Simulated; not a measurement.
# Sr3Mo: one candidate of a structure search, part 3 of 3

Aim: relax a trial structure of Sr3Mo and see where it ends.

DFT PBE, scalar-relativistic, plane waves, PAW.

### 6 Relaxation repeated from the relaxed cell

The input, input.yaml:

```yaml
crystal:
  lattice:
    - [6.8651408927, 0.0, 0.0]
    - [0.0, 6.8651408927, 0.0]
    - [0.0, 0.0, 6.8651408927]
  atoms:
    - { symbol: Sr, position: [0.0, 0.25, 0.5] }
    - { symbol: Sr, position: [0.0, 0.75, 0.5] }
    - { symbol: Sr, position: [0.25, 0.5, 0.0] }
    - { symbol: Sr, position: [0.75, 0.5, 0.0] }
    - { symbol: Sr, position: [0.5, 0.0, 0.25] }
    - { symbol: Sr, position: [0.5, 0.0, 0.75] }
    - { symbol: Mo, position: [0.5, 0.5, 0.5], spin: 4.16 }
    - { symbol: Mo, position: [0.0, 0.0, 0.0], spin: 4.16 }
basis:
  ecutwfc: 420
kpoints:
  mp_grid: { grid: [6, 6, 6] }
hamiltonian:
  xc: pbe
scf:
  occupations: { method: gaussian, width: 0.1 }
output:
  forces: true
  stress: true
  eigenvalues: true
  populations: true
magnetization:
  spin_polarized: true
relax:
  adjacent_minimum: "off"
  f_tol: 0.01
  max_steps: 80
  cell: { stress_tol: 0.05 }
```

Run with:

```console
> dft run input.yaml --threads 1 --pin off --max-ram 2048MiB --backend cpu --events-out ev --progress --plain --runs-dir out
```

Log:

```text
Warning: RAYON_NUM_THREADS=1 ignored (pool sized by the plan → 1); use --threads N
Engine: dft, aarch64-unknown-linux-gnu
Pseudopotentials: kind: paw
Pseudopotential: Sr, paw, valence charge 10, recommended cutoff 420 eV (normal), Sr.paw
Pseudopotential: Mo, paw, valence charge 14, recommended cutoff 420 eV (normal), Mo.paw
Functional definition: PBE
  parameter kappa = 0.804
  parameter beta = 0.06672455060314922
  exchange = pbe_x(kappa = kappa, mu = beta*pi^2/3)
  correlation = pbe_c(beta = beta)
Crystal: 8 atoms, lattice volume = 323.555 Å³
Basis set: ecut = 420 eV, 6355 PW (Γ), exchange–correlation on 96×96×96 points (8 copies of the dense FFT grid, shifted against one another)
Bands: 58, of which v1, the nominal top of the filled ones, is band 44 counted from 1 (43 counted from 0)
Symmetry: 48 space group operations
Space group: Pm-3n (ITA 223), of the structure as read, at distance tolerance 6.9e-5 Å
Magnetic group: BNS 223.104 (UNI 1606), of the structure as read, at distance tolerance 6.9e-5 Å
k-points: 20 of 216
Non-local potential: Sr, projectors of the file, l = 0: 3, l = 1: 2, l = 2: 2
Non-local potential: Mo, projectors of the file, l = 0: 3, l = 1: 2, l = 2: 2, l = 3: 1
PAW form: soft (Blöchl's): semilocal exchange-correlation on the pseudo side does not see the compensation charge
PAW one-centre angular grid: Sr, 110 points (default); XC on 64 Gauss nodes
PAW one-centre angular grid: Mo, 590 points (default); XC on 64 Gauss nodes
Initial density: superposition of atomic densities (chi_scale 0.1, normalization cell, long waves kept (reshape's long-wave potential 0.00 eV rms))
Starting moments: Σ|m| = 8.32 μB on 2 of 8 sites
Initial wavefunctions: pseudopotential atomic-orbital guess
Functional: x = pbe(κ = 0.804, μ = 0.2195149727645171), c = pbe(β = 0.06672455060314922)
SCF iter   1: F=—  HF=-31162.912270 eV  |F-HF|=—  |Δ(HF+E_count)|=         —  Δρ=6.54e-2 (↑6.54e-2 ↓1.81e-2)  dr2=6.74e1  dr2_m=1.82e0  M=7.670 μB ∫|m|=8.089 μB  β_m=0.30  ethr=3.10e-3  ⟨swp⟩=13.1  Hψ=12726  notcnv=0
Mixer restart at iter 1: flushing history
preconditioner: auto → Kerker (q_TF=auto, 2.196 Å⁻¹)  [metal: Δε(μ)=0.017 eV  Ē_g=2.453 eV  σ=0.100 eV  W_gap=0.09  n_scr=56 (ndim 8)  ℏωp=10.1 eV  f_vac=0.000  D(μ)=7.59/eV (n_scr^D=56)]
spin=Collinear: Kerker preconditioning applied to the charge; magnetization (m = ρ↑ − ρ↓) channel mixes plain (no charge-response kernel on spin).
SCF iter   2: F=—  HF=-31171.203414 eV  |F-HF|=—  |Δ(HF+E_count)|=    8.29e0  Δρ=2.11e-2 (↑2.11e-2 ↓1.48e-2)  dr2=1.30e1  dr2_m=6.98e-2  M=7.762 μB ∫|m|=8.947 μB  β_m=0.40  ethr=3.10e-3  ⟨swp⟩=4.5  Hψ=6102  notcnv=0  defer=143
SCF iter   3: F=—  HF=-31169.465541 eV  |F-HF|=—  |Δ(HF+E_count)|=    1.74e0  Δρ=6.24e-3 (↑6.24e-3 ↓6.08e-3)  dr2=4.38e-1  dr2_m=4.50e-2  M=7.822 μB ∫|m|=9.361 μB  β_m=0.64  ethr=3.10e-3  ⟨swp⟩=5.7  Hψ=6807  notcnv=0  defer=138
SCF iter   4: F=—  HF=-31169.892367 eV  |F-HF|=—  |Δ(HF+E_count)|=   4.27e-1  Δρ=4.59e-3 (↑4.59e-3 ↓1.15e-3)  dr2=2.43e-1  dr2_m=1.36e-2  M=7.759 μB ∫|m|=9.406 μB  β_m=0.65  ethr=4.97e-4  ⟨swp⟩=4.0  Hψ=5214  notcnv=0  defer=144
SCF iter   5: F=—  HF=-31170.120748 eV  |F-HF|=—  |Δ(HF+E_count)|=         —  Δρ=3.64e-3 (↑3.64e-3 ↓1.24e-3)  dr2=7.25e-2  dr2_m=1.69e-2  M=7.839 μB ∫|m|=9.673 μB  β_m=0.65  ethr=2.76e-4  ⟨swp⟩=3.0  Hψ=3266  notcnv=0  defer=139
Mixer restart at iter 5: flushing history
SCF iter   6: F=—  HF=-31170.168738 eV  |F-HF|=—  |Δ(HF+E_count)|=   4.80e-2  Δρ=1.27e-3 (↑1.27e-3 ↓8.36e-4)  dr2=5.54e-3  dr2_m=2.82e-3  M=7.777 μB ∫|m|=9.793 μB  β_m=0.77  ethr=8.24e-5  ⟨swp⟩=3.0  Hψ=3463  notcnv=0  defer=140
SCF iter   7: F=—  HF=-31170.173342 eV  |F-HF|=—  |Δ(HF+E_count)|=   4.60e-3  Δρ=6.05e-4 (↑6.05e-4 ↓4.47e-4)  dr2=4.59e-4  dr2_m=8.01e-4  M=7.743 μB ∫|m|=9.916 μB  β_m=0.86  ethr=6.29e-6  ⟨swp⟩=2.6  Hψ=3772  notcnv=0  defer=139
SCF iter   8: F=—  HF=-31170.175700 eV  |F-HF|=—  |Δ(HF+E_count)|=   2.36e-3  Δρ=2.23e-4 (↑1.24e-4 ↓2.23e-4)  dr2=1.66e-4  dr2_m=8.54e-5  M=7.719 μB ∫|m|=10.004 μB  β_m=0.93  ethr=5.21e-7  ⟨swp⟩=3.6  Hψ=4521  notcnv=0  defer=136
SCF iter   9: F=—  HF=-31170.176096 eV  |F-HF|=—  |Δ(HF+E_count)|=   3.96e-4  Δρ=9.72e-5 (↑9.72e-5 ↓4.21e-5)  dr2=1.31e-4  dr2_m=3.19e-6  M=7.711 μB ∫|m|=10.046 μB  β_m=0.97  ethr=1.89e-7  ⟨swp⟩=3.0  Hψ=4124  notcnv=0  defer=136
SCF iter  10: F=—  HF=-31170.176105 eV  |F-HF|=—  |Δ(HF+E_count)|=   9.08e-6  Δρ=2.42e-5 (↑2.11e-5 ↓2.42e-5)  dr2=4.74e-6  dr2_m=1.05e-6  M=7.709 μB ∫|m|=10.049 μB  β_m=0.98  ethr=1.49e-7  ⟨swp⟩=2.2  Hψ=2799  notcnv=0  defer=136
SCF iter  11: F=—  HF=-31170.176109 eV  |F-HF|=—  |Δ(HF+E_count)|=   3.94e-6  Δρ=7.51e-6 (↑7.12e-6 ↓7.51e-6)  dr2=7.05e-7  dr2_m=7.96e-8  M=7.709 μB ∫|m|=10.052 μB  β_m=0.99  ethr=5.39e-9  ⟨swp⟩=2.4  Hψ=2886  notcnv=0  defer=136
SCF iter  12: F=—  HF=-31170.176109 eV  |F-HF|=—  |Δ(HF+E_count)|=   2.47e-7  Δρ=1.28e-6 (↑1.03e-6 ↓1.28e-6)  dr2=2.07e-8  dr2_m=2.14e-9  M=7.709 μB ∫|m|=10.053 μB  β_m=1.00  ethr=8.01e-10  ⟨swp⟩=2.2  Hψ=3383  notcnv=0  defer=136
iter 13 did not close the SCF: its close was put off until two iterations running show no level that it waits for move by more than its bar (scf_convergence_deferred on its scf_iter line)
SCF iter  13: F=-31170.176109 eV  HF=-31170.176109 eV  |F-HF|=1.96e-10  |Δ(HF+E_count)|=   8.63e-9  Δρ=2.00e-7 (↑2.00e-7 ↓1.56e-7)  dr2=2.36e-10  dr2_m=4.04e-11  M=7.709 μB ∫|m|=10.053 μB  β_m=1.00  ethr=2.35e-11  ⟨swp⟩=13.1  Hψ=12947  notcnv=0
iter 14 did not close the SCF: its close was put off until two iterations running show no level that it waits for move by more than its bar (scf_convergence_deferred on its scf_iter line)
SCF iter  14: F=-31170.176109 eV  HF=-31170.176109 eV  |F-HF|=3.27e-11  |Δ(HF+E_count)|=  3.71e-10  Δρ=6.52e-8 (↑4.97e-8 ↓6.52e-8)  dr2=7.79e-11  dr2_m=3.32e-12  M=7.709 μB ∫|m|=10.053 μB  β_m=1.00  ethr=1.00e-12  ⟨swp⟩=1.0  Hψ=5298  notcnv=0
SCF iter  15: F=-31170.176109 eV  HF=-31170.176109 eV  |F-HF|=3.64e-12  |Δ(HF+E_count)|=  4.37e-11  Δρ=2.42e-8 (↑1.58e-8 ↓2.42e-8)  dr2=9.24e-12  dr2_m=4.41e-13  M=7.709 μB ∫|m|=10.053 μB  ethr=1.00e-12  ⟨swp⟩=1.0  Hψ=5081  notcnv=0
SCF 1 converged in 15 iterations: F = -31170.176109 eV  dr2 = 9.24e-12
relax step   1: F+E_penalty+E_count = -31170.17610927 eV  Δ(F+E_penalty+E_count) = +0.000e0 eV  max|allowed force component| = 4.969e-17 eV/Å  Δτ_max = 0.0000 Å  P = +0.006 GPa  Ω = 323.555 Å³  (15 SCF iters, dr2 threshold 1.00e-7 eV, accepted)
Initial density: handed on by an earlier stage of this run
Starting moments: Σ|m| = 8.32 μB on 2 of 8 sites; this step starts from the density that it was given
Initial wavefunctions: pseudopotential atomic-orbital guess (no wavefunctions were taken with the density)
iter 1 solved again at ethr=1.45e-6 eV; its pass at ethr=3.10e-3 eV (dr2=1.28e-3 eV) is discarded
SCF iter   1: F=—  HF=-31170.176271 eV  |F-HF|=—  |Δ(HF+E_count)|=         —  Δρ=6.99e-7 (↑5.09e-7 ↓6.99e-7)  dr2=2.09e-9  dr2_m=4.18e-10  M=7.709 μB ∫|m|=10.053 μB  β_m=0.65  ethr=1.45e-6  ⟨swp⟩=3.6  Hψ=18288  notcnv=0
eigensolver tolerance schedule: the retry pair's looser diagonalisation over-reported the residual by 613093.89 of it (diagonalisation noise at an unbounded share of the residual, at the tolerance the schedule requests for it); recorded, not acted on — ethr = c·dr2/N_el stays at c = 1.0e-1
preconditioner: auto → Kerker (q_TF=auto, 1.662 Å⁻¹)  [metal: Δε(μ)=0.011 eV  Ē_g=2.501 eV  σ=0.100 eV  W_gap=0.06  n_scr=26 (ndim 8)  ℏωp=10.1 eV  f_vac=0.000  D(μ)=5.50/eV (n_scr^D=26)]
spin=Collinear: Kerker preconditioning applied to the charge; magnetization (m = ρ↑ − ρ↓) channel mixes plain (no charge-response kernel on spin).
SCF iter   2: F=—  HF=-31170.176109 eV  |F-HF|=—  |Δ(HF+E_count)|=   1.62e-4  Δρ=4.57e-7 (↑3.05e-7 ↓4.57e-7)  dr2=8.42e-10  dr2_m=1.88e-10  M=7.709 μB ∫|m|=10.053 μB  β_m=0.36  ethr=2.37e-12  ⟨swp⟩=5.7  Hψ=8463  notcnv=0
SCF iter   3: F=—  HF=-31170.176109 eV  |F-HF|=—  |Δ(HF+E_count)|=  2.18e-11  Δρ=2.79e-7 (↑1.96e-7 ↓2.79e-7)  dr2=2.92e-10  dr2_m=7.68e-11  M=7.709 μB ∫|m|=10.053 μB  β_m=0.55  ethr=1.00e-12  ⟨swp⟩=1.5  Hψ=2591  notcnv=0
SCF iter   4: F=—  HF=-31170.176109 eV  |F-HF|=—  |Δ(HF+E_count)|=  8.73e-11  Δρ=1.05e-7 (↑8.14e-8 ↓1.05e-7)  dr2=4.63e-11  dr2_m=1.12e-11  M=7.709 μB ∫|m|=10.053 μB  β_m=0.69  ethr=1.00e-12  ⟨swp⟩=1.0  Hψ=2320  notcnv=0
SCF iter   5: F=—  HF=-31170.176109 eV  |F-HF|=—  |Δ(HF+E_count)|=  2.91e-11  Δρ=7.25e-8 (↑5.64e-8 ↓7.25e-8)  dr2=2.42e-11  dr2_m=4.78e-12  M=7.709 μB ∫|m|=10.053 μB  β_m=0.67  ethr=1.00e-12  ⟨swp⟩=1.0  Hψ=2320  notcnv=0
SCF iter   6: F=-31170.176109 eV  HF=-31170.176109 eV  |F-HF|=4.73e-11  |Δ(HF+E_count)|=  4.73e-11  Δρ=7.09e-8 (↑7.09e-8 ↓7.03e-8)  dr2=7.30e-11  dr2_m=3.99e-12  M=7.709 μB ∫|m|=10.053 μB  ethr=1.00e-12  ⟨swp⟩=4.6  Hψ=7070  notcnv=0
SCF 2 converged in 6 iterations: F = -31170.176109 eV  dr2 = 7.30e-11
relax step   2: F+E_penalty+E_count = -31170.17610927 eV  Δ(F+E_penalty+E_count) = +3.274e-11 eV  max|allowed force component| = 2.349e-17 eV/Å  Δτ_max = 0.0000 Å  P = +0.006 GPa  Ω = 323.555 Å³  stress off target by 6.27e-3 GPa  SCF on the basis re-selected at this cell (its energy is not comparable with the rows above)  (6 SCF iters)
basis re-selected at this cell: Δ(F+E_penalty+E_count) = +3.274e-11 eV, ΔP = +0.000 GPa vs the last step (what re-selecting the basis moved, of the pressure what is left beyond the Pulay correction that the steps carried, after the strain that the cell walked since its last selection, with what the two solves' SCF thresholds leave and, on support functions, any second-order correction that the steps lacked; it is no measure of the basis error at this ecutwfc). This SCF's stress stands 6.27e-3 GPa from its target on what of the cell is left free (relax.cell.stress_tol is 5.00e-2 GPa) and its largest allowed force component is 2.35e-17 eV/Å (relax.f_tol is 1.00e-2 eV/Å): within both
SCF converged after 6 iterations
Magnetization: 7.7091 μB (47.8546 up, 40.1454 down)
Absolute magnetization: 10.0477 μB (∫|ρ↑−ρ↓|, with the PAW one-centre terms)
Spin contamination: 1.1339 ħ² per cell (⟨S²⟩ above its minimum at these occupations)
Per-site moments (μB) at R_I (Å): [(-0.04402075969442882, 1.4159353091193747), (-0.044020759694428944, 1.4159353091193747), (-0.044020759694429416, 1.4159353091193747), (-0.044020759694428716, 1.4159353091193747), (-0.04402075969442968, 1.4159353091193747), (-0.04402075969442951, 1.4159353091193747), (3.7816400559076446, 1.58306380146655), (3.7816400559076433, 1.5830638014665501)]
Free energy (F): -31170.176109 eV
Harris-Foulkes:  -31170.176109 eV  (|F-HF|=4.73e-11)
Internal energy: -31170.148592 eV  (E = F + TS)
E sigma→0 (E₀):  -31170.162351 eV
Entropy (-TS):   -0.027517 eV (-3.440 meV/atom)
Fermi energy:    7.214809 eV
--- Per-component energies (eV) ---
  E_band       = -1148.915821
  E_kinetic    = 2332.855259
  E_local      = -7200.198094  (includes V_loc(G=0)·N_el)
  E_nonlocal   = 1511.731885
  E_hartree    = 2077.040521
  E_xc         = -1392.813498
  E_vxc        = -1411.249268  (∫ρ·V_xc dr)
  E_paw        = -22574.119929  (= ΣΔE_a)
  E_vpaw       = -536.137286  (= ΣTr[D̂ρ^β])
  E_aug_tail   = 0.000076  (compensation charges beyond the density's cutoff)
  E_ewald      = -5924.644812
  E_smearing   = -0.027517  (= −TS)
  E_closure    = -0.000000  (closes the sum)
  Σ components = -31170.176109   (vs F -31170.176109, Δ=0.00e0)
--- Forces (eV/Å), atoms counted from 1 ---
  atom   1  Sr     0.00000000     0.00000000     0.00000000
  atom   2  Sr    -0.00000000     0.00000000     0.00000000
  atom   3  Sr    -0.00000000     0.00000000     0.00000000
  atom   4  Sr    -0.00000000    -0.00000000     0.00000000
  atom   5  Sr     0.00000000     0.00000000     0.00000000
  atom   6  Sr     0.00000000     0.00000000     0.00000000
  atom   7  Mo    -0.00000000    -0.00000000     0.00000000
  atom   8  Mo     0.00000000     0.00000000     0.00000000
  max |Σ_I F_I| component: 3.41e-17 eV/Å
--- Stress (GPa, compression-positive) ---
        0.006273       0.000000       0.000000
       -0.000000       0.006273       0.000000
        0.000000       0.000000       0.006273
  P = ⅓ Tr σ = 0.0063 GPa (0.063 kbar)
--- Band table (eV; the first three rows and the last of 40) ---
  k-point 0 ↑: bands = ["-54.6268", "-54.6268", "-28.9261", "-28.9087", "-28.9087", "-28.8451", "-28.8451", "-28.8451", "-28.7971", "-28.7971", "-28.7971", "-28.7952", "-28.7952", "-28.7952", "-11.4246", "-11.4246", "-11.3623", "-10.9630", "-10.9630", "-10.9630", "-10.8127", "-10.8127", "-10.8127", "-10.8090", "-10.8090", "-10.8090", "-10.7675", "-10.7675", "-10.7675", "-10.6506", "-10.6506", "-10.6506", "2.9239", "4.8646", "5.1562", "5.1562", "5.5960", "5.5960", "5.5960", "5.6533", "5.6533", "5.8837", "5.8837", "5.8837", "6.6390", "6.6390", "6.6390", "7.3601", "7.3601", "7.3601", "7.6737", "7.6737", "7.6825", "7.6825", "7.6825", "8.0038", "8.6848", "9.3851"]
  k-point 1 ↑: bands = ["-54.6268", "-54.6268", "-28.9244", "-28.9101", "-28.9054", "-28.8494", "-28.8448", "-28.8448", "-28.7971", "-28.7971", "-28.7967", "-28.7954", "-28.7954", "-28.7951", "-11.4226", "-11.4042", "-11.3395", "-10.9615", "-10.9615", "-10.9520", "-10.8281", "-10.8281", "-10.8194", "-10.8097", "-10.7914", "-10.7914", "-10.7710", "-10.7710", "-10.7705", "-10.7044", "-10.6508", "-10.6508", "3.0391", "4.7582", "5.1367", "5.2142", "5.5702", "5.5702", "5.6096", "5.6278", "5.6446", "5.8259", "5.8259", "5.8563", "6.4957", "6.7485", "6.7485", "6.9905", "7.3756", "7.3756", "7.7393", "7.7416", "7.7416", "7.8417", "7.9315", "8.2393", "8.7682", "9.3388"]
  k-point 2 ↑: bands = ["-54.6268", "-54.6268", "-28.9210", "-28.9134", "-28.8946", "-28.8616", "-28.8443", "-28.8443", "-28.7971", "-28.7971", "-28.7959", "-28.7959", "-28.7957", "-28.7949", "-11.4168", "-11.4001", "-11.2221", "-10.9586", "-10.9586", "-10.9225", "-10.8589", "-10.8374", "-10.8374", "-10.8371", "-10.8014", "-10.7826", "-10.7826", "-10.7788", "-10.7729", "-10.7729", "-10.6512", "-10.6512", "3.3666", "4.3761", "5.1808", "5.3316", "5.5116", "5.5116", "5.5579", "5.6251", "5.6497", "5.7546", "5.7546", "5.7895", "6.3314", "6.5614", "6.9158", "6.9158", "7.4308", "7.4308", "7.8765", "7.8765", "8.0321", "8.1264", "8.2271", "8.4267", "8.9807", "9.2847"]
  k-point 19 ↓: bands = ["-52.5825", "-52.5825", "-28.8989", "-28.8989", "-28.8989", "-28.8989", "-28.8989", "-28.8989", "-26.5212", "-26.5212", "-26.5212", "-26.5212", "-26.5212", "-26.5212", "-11.0941", "-11.0941", "-11.0941", "-11.0941", "-11.0941", "-11.0941", "-10.9571", "-10.9571", "-10.8549", "-10.8549", "-10.8549", "-10.8549", "-10.8549", "-10.8549", "-10.8163", "-10.8163", "-10.8163", "-10.8163", "5.7992", "5.7992", "5.8334", "5.8334", "5.8334", "5.8334", "5.8334", "5.8334", "7.5552", "7.5552", "7.5552", "7.5552", "7.9912", "7.9912", "7.9912", "7.9912", "7.9912", "7.9912", "8.4816", "8.4816", "8.4816", "8.4816", "8.4816", "8.4816", "10.0825", "10.0825"]
--- Relaxed structure (1 steps of the walk, 1 accepted, 1 SCFs on fresh bases) ---
  F+E_penalty+E_count = -31170.17610927 eV   max|allowed force component| = 2.349e-17 eV/Å   (the final SCF, on the basis selected at the relaxed cell)
  cell:  # Å, volume = 323.5552 Å³
    - [6.8651408927, 0.0, 0.0]
    - [0.0, 6.8651408927, 0.0]
    - [0.0, 0.0, 6.8651408927]
  atoms:
    - { symbol: Sr, position: [0.0, 0.24999999999999997, 0.49999999999999994] }
    - { symbol: Sr, position: [0.0, 0.7499999999999999, 0.49999999999999994] }
    - { symbol: Sr, position: [0.24999999999999997, 0.49999999999999994, 0.0] }
    - { symbol: Sr, position: [0.7499999999999999, 0.49999999999999994, 0.0] }
    - { symbol: Sr, position: [0.49999999999999994, 0.0, 0.24999999999999997] }
    - { symbol: Sr, position: [0.49999999999999994, 0.0, 0.7499999999999999] }
    - { symbol: Mo, position: [0.49999999999999994, 0.49999999999999994, 0.49999999999999994] }
    - { symbol: Mo, position: [0.0, 0.0, 0.0] }
--- Löwdin populations: 8 sites ---
  site symbol       q [e]    m [muB]
     0     Sr      9.2257    -0.0525
     1     Sr      9.2257    -0.0525
     2     Sr      9.2257    -0.0525
     3     Sr      9.2257    -0.0525
     4     Sr      9.2257    -0.0525
     5     Sr      9.2257    -0.0525
     6     Mo     14.8798     4.1557
     7     Mo     14.8798     4.1557
  spilling = 0.032799 (of n_electrons = 88.000000)
```

Run time: 2 min. Hardware: 1 thread of Arm Neoverse V2, shared host; peak memory 0.84 GiB.

The steps of the relaxation:

| step | energy from step 1 (eV/cell) | largest force component (eV/Å) | pressure (GPa) | volume (Å³) |
| --- | --- | --- | --- | --- |
| 1 | 0.0000 | 0.0000 | 0.01 | 323.56 |
| 2 | 0.0000 | 0.0000 | 0.01 | 323.56 |

Step 1 is the start. Step 2 repeats the geometry before it on a plane-wave basis chosen anew for that cell, so its energy need not be comparable with the rows above.

|  | before | after | change |
| --- | --- | --- | --- |
| a (Å) | 6.865 | 6.865 | 0.0 % |
| b (Å) | 6.865 | 6.865 | 0.0 % |
| c (Å) | 6.865 | 6.865 | 0.0 % |
| volume (Å³/atom) | 40.44 | 40.44 | 0.0 % |
| shortest distance (Å) | 3.433 | 3.433 | 0.0 % |
| space group (0.01 Å) | Pm-3n | Pm-3n | same |

Forces and stress were held to the start's 48 operations: a distortion of lower symmetry was not tested.

Site by site:

| atom | moment in the atom's sphere (μB) | Löwdin electrons |
| --- | --- | --- |
| Sr1 | -0.04 | 9.23 |
| Sr2 | -0.04 | 9.23 |
| Sr3 | -0.04 | 9.23 |
| Sr4 | -0.04 | 9.23 |
| Sr5 | -0.04 | 9.23 |
| Sr6 | -0.04 | 9.23 |
| Mo7 | 3.78 | 14.88 |
| Mo8 | 3.78 | 14.88 |

The Löwdin counts miss 2.89 of the 88 electrons, which the atomic orbitals do not span, so they are no charges.

### 7 Outcome

This closing draws on all 3 parts. Changes of volume or cell count from the first structure of part 1.

| quantity | value |
| --- | --- |
| symmetry at the end (tolerance 0.05 Å) | space group Pm-3n (No. 223) |
| conventional cell | a = 6.865 Å, b = 6.865 Å, c = 6.865 Å, α = 90.00°, β = 90.00°, γ = 90.00° |
| volume | 40.44 Å³/atom |
| energy over the elements | +0.90 eV/atom |
| gap on the mesh | none (metal) |
| total moment | 7.71 μB/cell |

In words: The space group Pm-3n (No. 223) is kept, and the volume per atom grows by 37.6 % from the first guess. With a positive formation energy it can't be a ground state. No finished test with a distortion of lower symmetry is shown, so the end may be a saddle point. Other magnetic orders were not searched.
